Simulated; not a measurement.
# H7NO2Si2: single points with varied inputs

Aim: run H7NO2Si2 under a spread of inputs, and see what each costs and gives.

The runs use an electronic-structure code, Gaussian basis; the settings change from run to run.

## (1) The geometry

The geometry comes from an earlier relaxation with PBE0-D4 in a triple-zeta def2 set; it is a stationary point, not always the lowest conformer.

SMILES `O[SiH](O)N[SiH3]`, 12 atoms, charge 0, spin multiplicity 1.

Atoms are counted from 1 here; the program's logs count them from 0.

Bond lengths: O1–Si2 1.636 Å, O1–H6 0.959 Å, Si2–O3 1.645 Å, Si2–N4 1.708 Å, Si2–H7 1.481 Å, O3–H8 0.958 Å, N4–Si5 1.728 Å, N4–H9 1.012 Å, Si5–H10 1.484 Å, Si5–H11 1.489 Å, Si5–H12 1.488 Å. Angles: Si2–O1–H6 116.1°, O1–Si2–O3 104.0°, O1–Si2–N4 109.2°, O1–Si2–H7 112.9°, O3–Si2–N4 114.2°, O3–Si2–H7 110.5°, N4–Si2–H7 106.2°, Si2–O3–H8 117.6°, Si2–N4–Si5 129.3°, Si2–N4–H9 114.8°, Si5–N4–H9 115.6°, N4–Si5–H10 107.6°, N4–Si5–H11 110.8°, N4–Si5–H12 112.4°, H10–Si5–H11 109.3°, H10–Si5–H12 109.3°, H11–Si5–H12 107.3°.

## (2) HSE06/cc-pVTZ-DK

Set apart from the defaults: relativity set to none, high accuracy.

in.yaml

```yaml
crystal:
  periodic: [false, false, false]
  atoms:
    - {symbol: O, position_ang: [-1.167173, 1.751922, 1.101421]}
    - {symbol: Si, position_ang: [0.063702, 0.710818, 0.824579]}
    - {symbol: O, position_ang: [0.466150, 0.164472, 2.323097]}
    - {symbol: N, position_ang: [-0.464879, -0.509476, -0.247331]}
    - {symbol: Si, position_ang: [0.168640, -0.960993, -1.789812]}
    - {symbol: H, position_ang: [-1.187053, 2.159184, 1.968993]}
    - {symbol: H, position_ang: [1.229063, 1.354657, 0.175768]}
    - {symbol: H, position_ang: [1.182240, -0.468355, 2.387046]}
    - {symbol: H, position_ang: [-1.324155, -0.970708, 0.024603]}
    - {symbol: H, position_ang: [1.456894, -0.248367, -1.972657]}
    - {symbol: H, position_ang: [0.403954, -2.429385, -1.855357]}
    - {symbol: H, position_ang: [-0.750382, -0.608971, -2.906250]}
basis:
  gaussian: {orbitals: cc-pVTZ-DK}
hamiltonian: {xc: {name: HSE06}, pseudopotentials: {relativity: none}}
accuracy: high
```

Started as:

```console
> dft run in.yaml --threads 4 --pin off --events-out ev --progress --plain --max-ram 10444MiB
```

What it wrote:

```text
Functional definition: HSE06
  name "HSE06"
  cite "Heyd, Scuseria & Ernzerhof, J. Chem. Phys. 118, 8207 (2003) doi:10.1063/1.1564060"
  cite "Krukau, Vydrov, Izmaylov & Scuseria, J. Chem. Phys. 125, 224106 (2006) doi:10.1063/1.2404663"
  cite "Heyd & Scuseria, J. Chem. Phys. 120, 7274 (2004) doi:10.1063/1.1668634"
  cite "Ernzerhof & Perdew, J. Chem. Phys. 109, 3313 (1998) doi:10.1063/1.476928"
  cite "Perdew, Burke & Ernzerhof, Phys. Rev. Lett. 77, 3865 (1996) doi:10.1103/PhysRevLett.77.3865"
  parent pbe
  parameter a = 0.25
  parameter omega = 0.11/bohr
  # The whole range is PBE's own exchange, as in plane waves. The composition of these papers is wPBEh.
  exchange = pbe_x - a*pbe_x_sr(omega) + a*exact_x_sr(omega)
  correlation = pbe_c
4577 factors; integrals over basis functions are off by at most 1.9e-8 eV
119 factors; integrals over basis functions are off by at most 1.2e-9 eV
mean field evaluation 1: about -21426.7655 eV, gradient 8.8e1 eV
mean field evaluation 2: about -21405.7470 eV, gradient 1.3e2 eV
mean field evaluation 4: about -21439.2782 eV, gradient 3.8e0 eV
mean field evaluation 8: about -21439.4829 eV, gradient 4.1e-1 eV
mean field evaluation 16: about -21439.4832 eV, gradient 9.6e-5 eV
mean field -21439.48323523 eV, -787.8864766911 hartree, gradient 3.7e-8 eV, S^2 0.000000; 0 other end points of the search recorded, 0 dependent functions left out
reference -21439.48323992 eV, -787.8864768634 hartree; 29, 29 occupied and 227, 227 virtual orbitals, 4577 factors
WARN: the results are in doubt because the basis set is contracted for relativity, which is off
Total energy: -21439.48323992 eV, -787.8864768634 hartree
In doubt: the basis set is contracted for relativity, which is off
```

Run time: 12 s. Hardware: 4 threads of AMD EPYC 7R13, shared host; peak memory 2 GiB.

## (3) HF/aug-pcseg-2

This run has multiplicity 3, restricted open-shell orbitals, high accuracy.

Changes to in.yaml since step 2:

```diff
@@ -16,4 +16,6 @@
 basis:
-  gaussian: {orbitals: cc-pVTZ-DK}
-hamiltonian: {xc: {name: HSE06}, pseudopotentials: {relativity: none}}
+  gaussian: {orbitals: aug-pcseg-2}
+magnetization: {spin_polarized: false, initial_magnetization: 2}
+hamiltonian: {xc: {name: HF}}
 accuracy: high
+output: {forces: true}
```

Same command.

What it wrote:

```text
Functional definition: HF
  name "HF"
  cite "Fock, Z. Phys. 61, 126 (1930) doi:10.1007/BF01340294"
  parent pbe
  exchange = exact_x
  correlation = 0
6168 factors; integrals over basis functions are off by at most 3.7e-9 eV
mean field evaluation 1: about -21383.4200 eV, gradient 5.7e1 eV
mean field evaluation 2: about -21383.4216 eV, gradient 5.7e1 eV
mean field evaluation 4: about -21391.8420 eV, gradient 6.1e0 eV
mean field evaluation 8: about -21393.0125 eV, gradient 5.5e-1 eV
mean field evaluation 16: about -21393.0220 eV, gradient 2.5e-7 eV
mean field evaluation 32: about -21392.1547 eV, gradient 2.6e0 eV
mean field evaluation 64: about -21391.1203 eV, gradient 9.9e0 eV
mean field evaluation 96: about -21388.2751 eV, gradient 6.9e0 eV
mean field evaluation 128: about -21392.3313 eV, gradient 3.5e0 eV
mean field evaluation 160: about -21389.1773 eV, gradient 1.0e1 eV
mean field evaluation 192: about -21390.7003 eV, gradient 1.0e1 eV
mean field evaluation 224: about -21385.8346 eV, gradient 2.5e1 eV
mean field evaluation 256: about -21387.8495 eV, gradient 8.5e0 eV
mean field evaluation 288: about -21386.5706 eV, gradient 2.6e1 eV
mean field evaluation 320: about -21388.2393 eV, gradient 3.7e1 eV
mean field evaluation 352: about -21388.9304 eV, gradient 9.0e0 eV
mean field evaluation 384: about -21388.8273 eV, gradient 6.7e0 eV
mean field -21393.02200335 eV, -786.1790579119 hartree, gradient 8.9e-8 eV, S^2 2.000000; 1 other end points of the search recorded, 0 dependent functions left out
the calculation of the forces begins
reference -21393.02200335 eV, -786.1790579119 hartree; 30, 28 occupied and 369, 371 virtual orbitals, 6168 factors
Total energy: -21393.02200335 eV, -786.1790579119 hartree
Atom 0 at    -1.167173     1.751922     1.101421 Å, force     0.937023    -0.508098     0.143107 eV/Å
Atom 1 at     0.063702     0.710818     0.824579 Å, force     0.909706     3.469090     3.957387 eV/Å
Atom 2 at     0.466150     0.164472     2.323097 Å, force     0.604635    -0.678099    -1.593021 eV/Å
Atom 3 at    -0.464879    -0.509476    -0.247331 Å, force    -0.926719    -0.287059     0.127723 eV/Å
Atom 4 at     0.168640    -0.960993    -1.789812 Å, force     1.407559    -1.603649    -3.643830 eV/Å
Atom 5 at    -1.187053     2.159184     1.968993 Å, force    -0.107045    -0.467253    -0.892806 eV/Å
Atom 6 at     1.229063     1.354657     0.175768 Å, force    -0.405259    -0.205573     0.065157 eV/Å
Atom 7 at     1.182240    -0.468355     2.387046 Å, force    -0.721462     0.574727     0.190304 eV/Å
Atom 8 at    -1.324155    -0.970708     0.024603 Å, force    -1.237937    -0.950662     0.291535 eV/Å
Atom 9 at     1.456894    -0.248367    -1.972657 Å, force    -0.344175    -0.017830     0.318291 eV/Å
Atom 10 at     0.403954    -2.429385    -1.855357 Å, force    -0.118845     0.493879     0.364356 eV/Å
Atom 11 at    -0.750382    -0.608971    -2.906250 Å, force     0.002520     0.180528     0.671797 eV/Å
Dipole moment:     1.180886     0.835776    -0.157032 e Å
```

It took 2.8 min on 4 threads of AMD EPYC 7R13, shared host; peak memory 6.2 GiB.

Largest force 5.341 eV/Å, dipole 6.99 D.

## (4) PBE0/aug-pcseg-2

This run has coordinates scaled by 1.12, the search for lower states set to off.

in.yaml

```yaml
crystal:
  periodic: [false, false, false]
  atoms:
    - {symbol: O, position_ang: [-1.307234, 1.962153, 1.233591]}
    - {symbol: Si, position_ang: [0.071346, 0.796117, 0.923529]}
    - {symbol: O, position_ang: [0.522088, 0.184208, 2.601869]}
    - {symbol: N, position_ang: [-0.520665, -0.570613, -0.277010]}
    - {symbol: Si, position_ang: [0.188877, -1.076312, -2.004589]}
    - {symbol: H, position_ang: [-1.329499, 2.418286, 2.205272]}
    - {symbol: H, position_ang: [1.376550, 1.517216, 0.196860]}
    - {symbol: H, position_ang: [1.324109, -0.524558, 2.673492]}
    - {symbol: H, position_ang: [-1.483053, -1.087193, 0.027555]}
    - {symbol: H, position_ang: [1.631721, -0.278172, -2.209376]}
    - {symbol: H, position_ang: [0.452429, -2.720911, -2.077999]}
    - {symbol: H, position_ang: [-0.840428, -0.682048, -3.255000]}
basis:
  gaussian: {orbitals: aug-pcseg-2}
hamiltonian: {xc: {name: PBE0}}
scf: {lower_state_search: off}
output: {forces: true}
```

Launched as before.

What it wrote:

```text
Functional definition: PBE0
  name "PBE0"
  cite "Adamo & Barone, J. Chem. Phys. 110, 6158 (1999) doi:10.1063/1.478522"
  cite "Perdew, Burke & Ernzerhof, Phys. Rev. Lett. 77, 3865 (1996) doi:10.1103/PhysRevLett.77.3865"
  parent pbe
  parameter a = 0.25
  parameter kappa = 0.804
  parameter beta = 0.06672455060314922
  exchange = (1 - a)*pbe_x(kappa = kappa, mu = beta*pi^2/3) + a*exact_x
  correlation = pbe_c(beta = beta)
these checks for a lower state are left out or cut short: stability, starts, cluster_reference, orbital_swaps, neighbouring_geometries, increment
1693 factors; their error is unknown
mean field evaluation 1: about -21430.4497 eV, gradient 8.9e1 eV
mean field evaluation 2: about -21389.2122 eV, gradient 1.6e2 eV
mean field evaluation 4: about -21444.3731 eV, gradient 4.1e0 eV
mean field evaluation 8: about -21444.4999 eV, gradient 2.9e-1 eV
mean field evaluation 16: about -21444.5000 eV, gradient 4.1e-3 eV
mean field -21444.49996158 eV, -788.0708379838 hartree, gradient 3.5e-6 eV, S^2 0.000000; 0 other end points of the search recorded, 0 dependent functions left out
the calculation of the forces begins
reference -21444.50002348 eV, -788.0708402586 hartree; 29, 29 occupied and 370, 370 virtual orbitals, 1693 factors
Total energy: -21444.50002348 eV, -788.0708402586 hartree
Atom 0 at    -1.307234     1.962153     1.233591 Å, force     2.585156    -0.734447     2.783793 eV/Å
Atom 1 at     0.071346     0.796117     0.923529 Å, force    -1.017295    -0.602195     0.711691 eV/Å
Atom 2 at     0.522088     0.184208     2.601869 Å, force     1.857734    -1.287819    -2.787202 eV/Å
Atom 3 at    -0.520665    -0.570613    -0.277010 Å, force    -0.757180     0.066195     0.421520 eV/Å
Atom 4 at     0.188877    -1.076312    -2.004589 Å, force    -0.289292     0.353093     0.949413 eV/Å
Atom 5 at    -1.329499     2.418286     2.205272 Å, force     0.425448    -2.005728    -3.667359 eV/Å
Atom 6 at     1.376550     1.517216     0.196860 Å, force    -1.886135    -1.005718     1.032727 eV/Å
Atom 7 at     1.324109    -0.524558     2.673492 Å, force    -3.113115     2.777612    -0.700533 eV/Å
Atom 8 at    -1.483053    -1.087193     0.027555 Å, force     3.228336     1.763467    -1.040587 eV/Å
Atom 9 at     1.631721    -0.278172    -2.209376 Å, force    -1.998874    -1.060261     0.355898 eV/Å
Atom 10 at     0.452429    -2.720911    -2.077999 Å, force    -0.386958     2.237194     0.189979 eV/Å
Atom 11 at    -0.840428    -0.682048    -3.255000 Å, force     1.352177    -0.501394     1.750661 eV/Å
Dipole moment:     0.217730    -0.206438     0.021489 e Å
Checks for a lower state left out: stability, starts, cluster_reference, orbital_swaps, neighbouring_geometries, increment
```

Wall time 7.5 s (4 threads of AMD EPYC 7R13, shared host); peak memory 1.8 GiB.

Largest force 4.231 eV/Å, dipole 1.44 D.

## (5) B2GP-PLYP/aug-cc-pVTZ

This run has unrestricted orbitals, a grid of angular degree 11, the search for lower states set to off.

in.yaml

```yaml
crystal:
  periodic: [false, false, false]
  atoms:
    - {symbol: O, position_ang: [-1.167173, 1.751922, 1.101421]}
    - {symbol: Si, position_ang: [0.063702, 0.710818, 0.824579]}
    - {symbol: O, position_ang: [0.466150, 0.164472, 2.323097]}
    - {symbol: N, position_ang: [-0.464879, -0.509476, -0.247331]}
    - {symbol: Si, position_ang: [0.168640, -0.960993, -1.789812]}
    - {symbol: H, position_ang: [-1.187053, 2.159184, 1.968993]}
    - {symbol: H, position_ang: [1.229063, 1.354657, 0.175768]}
    - {symbol: H, position_ang: [1.182240, -0.468355, 2.387046]}
    - {symbol: H, position_ang: [-1.324155, -0.970708, 0.024603]}
    - {symbol: H, position_ang: [1.456894, -0.248367, -1.972657]}
    - {symbol: H, position_ang: [0.403954, -2.429385, -1.855357]}
    - {symbol: H, position_ang: [-0.750382, -0.608971, -2.906250]}
basis:
  gaussian: {orbitals: aug-cc-pVTZ, final_grid: {core_spheres: 5, valence_spheres: 4, degree: 11}}
magnetization: {spin_polarized: true, initial_magnetization: 0}
hamiltonian: {xc: {name: B2GP-PLYP}}
scf: {lower_state_search: off}
```

Same command.

What it wrote:

```text
Functional definition: B2GP-PLYP
  name "B2GP-PLYP"
  cite "Karton, Tarnopolsky, Lamère, Schatz & Martin, J. Phys. Chem. A 112, 12868 (2008) doi:10.1021/jp801805p"
  cite "Becke, Phys. Rev. A 38, 3098 (1988) doi:10.1103/PhysRevA.38.3098"
  cite "Lee, Yang & Parr, Phys. Rev. B 37, 785 (1988) doi:10.1103/PhysRevB.37.785"
  parameter a = 0.65
  parameter c = 0.36
  exchange = (1 - a)*b88_x + a*exact_x
  correlation = (1 - c)*lyp_c + c*(mp2_os + mp2_ss)
these checks for a lower state are left out or cut short: stability, starts, cluster_reference, orbital_swaps, neighbouring_geometries, increment
2259 factors; integrals over basis functions are off by at most 1.5e-3 eV
mean field evaluation 1: about -21427.5848 eV, gradient 5.2e1 eV
mean field evaluation 2: about -21427.7251 eV, gradient 5.2e1 eV
mean field evaluation 4: about -21436.5945 eV, gradient 2.3e0 eV
mean field evaluation 8: about -21436.6329 eV, gradient 2.3e-1 eV
mean field evaluation 16: about -21436.6331 eV, gradient 8.1e-5 eV
mean field -21436.63313747 eV, -787.7817375303 hartree, gradient 2.4e-6 eV, S^2 0.000000; 0 other end points of the search recorded, 0 dependent functions left out
13 core orbitals not correlated: weight in the atoms' cores, before any rotation towards them, 1.000 or more for the frozen orbitals, at most 0.000 for the correlated occupied ones
reference -21436.63330368 eV, -787.7817436382 hartree; 16, 16 occupied and 370, 370 virtual orbitals, 2259 factors
second order -29.92284927 eV of doubles, -0.00000000 eV of singles
Total energy: -21447.40552941 eV, -788.1776156324 hartree
Checks for a lower state left out: stability, starts, cluster_reference, orbital_swaps, neighbouring_geometries, increment
```

Wall time 12 s (4 threads of AMD EPYC 7R13, shared host); peak memory 2.2 GiB.

⟨S²⟩ 0.000.

## (6) RPBE/aug-pcseg-2

Set apart from the defaults: density fitting with def2-universal-jkfit.

Changes to in.yaml since step 5:

```diff
@@ -16,5 +16,3 @@
 basis:
-  gaussian: {orbitals: aug-cc-pVTZ, final_grid: {core_spheres: 5, valence_spheres: 4, degree: 11}}
-magnetization: {spin_polarized: true, initial_magnetization: 0}
-hamiltonian: {xc: {name: B2GP-PLYP}}
-scf: {lower_state_search: off}
+  gaussian: {orbitals: aug-pcseg-2, fitting: {mean_field: def2-universal-jkfit}}
+hamiltonian: {xc: {name: RPBE}}
```

Launched as before.

What it wrote:

```text
Functional definition: RPBE
  name "RPBE"
  cite "Hammer, Hansen & Nørskov, Phys. Rev. B 59, 7413 (1999) doi:10.1103/PhysRevB.59.7413"
  cite "Perdew, Burke & Ernzerhof, Phys. Rev. Lett. 77, 3865 (1996) doi:10.1103/PhysRevLett.77.3865"
  parameter kappa = 0.804
  parameter beta = 0.06672455060314922
  exchange = rpbe_x(kappa = kappa, mu = beta*pi^2/3)
  correlation = pbe_c(beta = beta)
613 factors; integrals over basis functions are off by at most 1.2e0 eV
mean field evaluation 1: about -21439.0879 eV, gradient 1.1e2 eV
mean field evaluation 2: about -21336.4922 eV, gradient 2.2e2 eV
mean field evaluation 4: about -21458.6569 eV, gradient 1.0e1 eV
mean field evaluation 8: about -21458.9223 eV, gradient 7.8e-2 eV
mean field evaluation 16: about -21458.9258 eV, gradient 6.8e-5 eV
mean field -21458.92584050 eV, -788.6009792562 hartree, gradient 6.8e-5 eV, S^2 0.000000; 0 other end points of the search recorded, 0 dependent functions left out
reference -21458.92591759 eV, -788.6009820890 hartree; 29, 29 occupied and 370, 370 virtual orbitals, 613 factors
Total energy: -21458.92591759 eV, -788.6009820890 hartree
```

Run time: 3.5 s. Hardware: 4 threads of AMD EPYC 7R13, shared host; peak memory 0.74 GiB.

## (7) B97/aug-pcseg-2

Changes to in.yaml since step 6:

```diff
@@ -16,3 +16,3 @@
 basis:
-  gaussian: {orbitals: aug-pcseg-2, fitting: {mean_field: def2-universal-jkfit}}
-hamiltonian: {xc: {name: RPBE}}
+  gaussian: {orbitals: aug-pcseg-2}
+hamiltonian: {xc: {name: B97}}
```

Launched as before.

What it wrote:

```text
Functional definition: B97
  name "B97"
  cite "Becke, J. Chem. Phys. 107, 8554 (1997) doi:10.1063/1.475007"
  parameter cx = 0.1943
  parameter cx0 = 0.8094
  parameter cx1 = 0.5073
  parameter cx2 = 0.7481
  parameter css0 = 0.1737
  parameter css1 = 2.3487
  parameter css2 = -2.4868
  parameter cos0 = 0.9454
  parameter cos1 = 0.7471
  parameter cos2 = -4.5961
  exchange = spin_sum(e_x_unif_s*poly(b97_u_x, cx0, cx1, cx2)) + cx*exact_x
  correlation = spin_sum(e_c_pw_same_spin*poly(b97_u_same, css0, css1, css2))
      + integral(e_c_pw_opposite_spin*poly(b97_u_opposite, cos0, cos1, cos2))
1693 factors; their error is unknown
mean field evaluation 1: about -21441.6850 eV, gradient 9.5e1 eV
mean field evaluation 2: about -21411.1671 eV, gradient 1.5e2 eV
mean field evaluation 4: about -21456.8436 eV, gradient 3.6e0 eV
mean field evaluation 8: about -21456.9362 eV, gradient 2.5e-1 eV
mean field evaluation 16: about -21456.9363 eV, gradient 5.7e-5 eV
mean field -21456.93630327 eV, -788.5278651115 hartree, gradient 5.7e-5 eV, S^2 0.000000; 0 other end points of the search recorded, 0 dependent functions left out
reference -21456.93635152 eV, -788.5278668845 hartree; 29, 29 occupied and 370, 370 virtual orbitals, 1693 factors
Total energy: -21456.93635152 eV, -788.5278668845 hartree
```

Run time: 10 s. Hardware: 4 threads of AMD EPYC 7R13, shared host; peak memory 1.3 GiB.

## (8) HSE06/def2-mTZVPP

This run has D3(BJ) with three-body dispersion.

Changes to in.yaml since step 7:

```diff
@@ -16,3 +16,4 @@
 basis:
-  gaussian: {orbitals: aug-pcseg-2}
-hamiltonian: {xc: {name: B97}}
+  gaussian: {orbitals: def2-mTZVPP}
+hamiltonian: {xc: {name: HSE06}, dispersion: d3bjatm}
+output: {forces: true}
```

Launched as before.

What it wrote:

```text
Functional definition: HSE06
  name "HSE06"
  cite "Heyd, Scuseria & Ernzerhof, J. Chem. Phys. 118, 8207 (2003) doi:10.1063/1.1564060"
  cite "Krukau, Vydrov, Izmaylov & Scuseria, J. Chem. Phys. 125, 224106 (2006) doi:10.1063/1.2404663"
  cite "Heyd & Scuseria, J. Chem. Phys. 120, 7274 (2004) doi:10.1063/1.1668634"
  cite "Ernzerhof & Perdew, J. Chem. Phys. 109, 3313 (1998) doi:10.1063/1.476928"
  cite "Perdew, Burke & Ernzerhof, Phys. Rev. Lett. 77, 3865 (1996) doi:10.1103/PhysRevLett.77.3865"
  parent pbe
  parameter a = 0.25
  parameter omega = 0.11/bohr
  # The whole range is PBE's own exchange, as in plane waves. The composition of these papers is wPBEh.
  exchange = pbe_x - a*pbe_x_sr(omega) + a*exact_x_sr(omega)
  correlation = pbe_c
1378 factors; their error is unknown
138 factors; integrals over basis functions are off by at most 5.0e-7 eV
mean field evaluation 1: about -21433.4807 eV, gradient 8.8e1 eV
mean field evaluation 2: about -21410.6022 eV, gradient 1.4e2 eV
mean field evaluation 4: about -21446.3341 eV, gradient 3.5e0 eV
mean field evaluation 8: about -21446.3648 eV, gradient 2.7e-1 eV
mean field evaluation 16: about -21446.4981 eV, gradient 1.6e-4 eV
mean field -21446.49810088 eV, -788.1442682489 hartree, gradient 3.1e-5 eV, S^2 0.000000; 0 other end points of the search recorded, 0 dependent functions left out
the calculation of the forces begins
reference -21446.49814527 eV, -788.1442698802 hartree; 29, 29 occupied and 132, 132 virtual orbitals, 1378 factors
Total energy: -21446.68219688 eV, -788.1510336521 hartree
Atom 0 at    -1.167173     1.751922     1.101421 Å, force    -0.161458     0.111996     0.013957 eV/Å
Atom 1 at     0.063702     0.710818     0.824579 Å, force     0.225134     0.015521    -0.246808 eV/Å
Atom 2 at     0.466150     0.164472     2.323097 Å, force    -0.004322    -0.037246     0.211085 eV/Å
Atom 3 at    -0.464879    -0.509476    -0.247331 Å, force    -0.096848    -0.033533     0.062643 eV/Å
Atom 4 at     0.168640    -0.960993    -1.789812 Å, force     0.060490    -0.033910    -0.122165 eV/Å
Atom 5 at    -1.187053     2.159184     1.968993 Å, force    -0.020870     0.034789     0.051383 eV/Å
Atom 6 at     1.229063     1.354657     0.175768 Å, force    -0.016320    -0.004171     0.007361 eV/Å
Atom 7 at     1.182240    -0.468355     2.387046 Å, force     0.040440    -0.039806     0.008547 eV/Å
Atom 8 at    -1.324155    -0.970708     0.024603 Å, force    -0.026126    -0.023871     0.006867 eV/Å
Atom 9 at     1.456894    -0.248367    -1.972657 Å, force    -0.004434     0.000750    -0.000494 eV/Å
Atom 10 at     0.403954    -2.429385    -1.855357 Å, force     0.000641     0.008096     0.002582 eV/Å
Atom 11 at    -0.750382    -0.608971    -2.906250 Å, force     0.003673     0.001386     0.005041 eV/Å
Dipole moment:     0.115541    -0.199106     0.174592 e Å
```

It took 2.1 s on 4 threads of AMD EPYC 7R13, shared host.

Largest force 0.334 eV/Å, dipole 1.39 D.

[end of part 1 of 2]
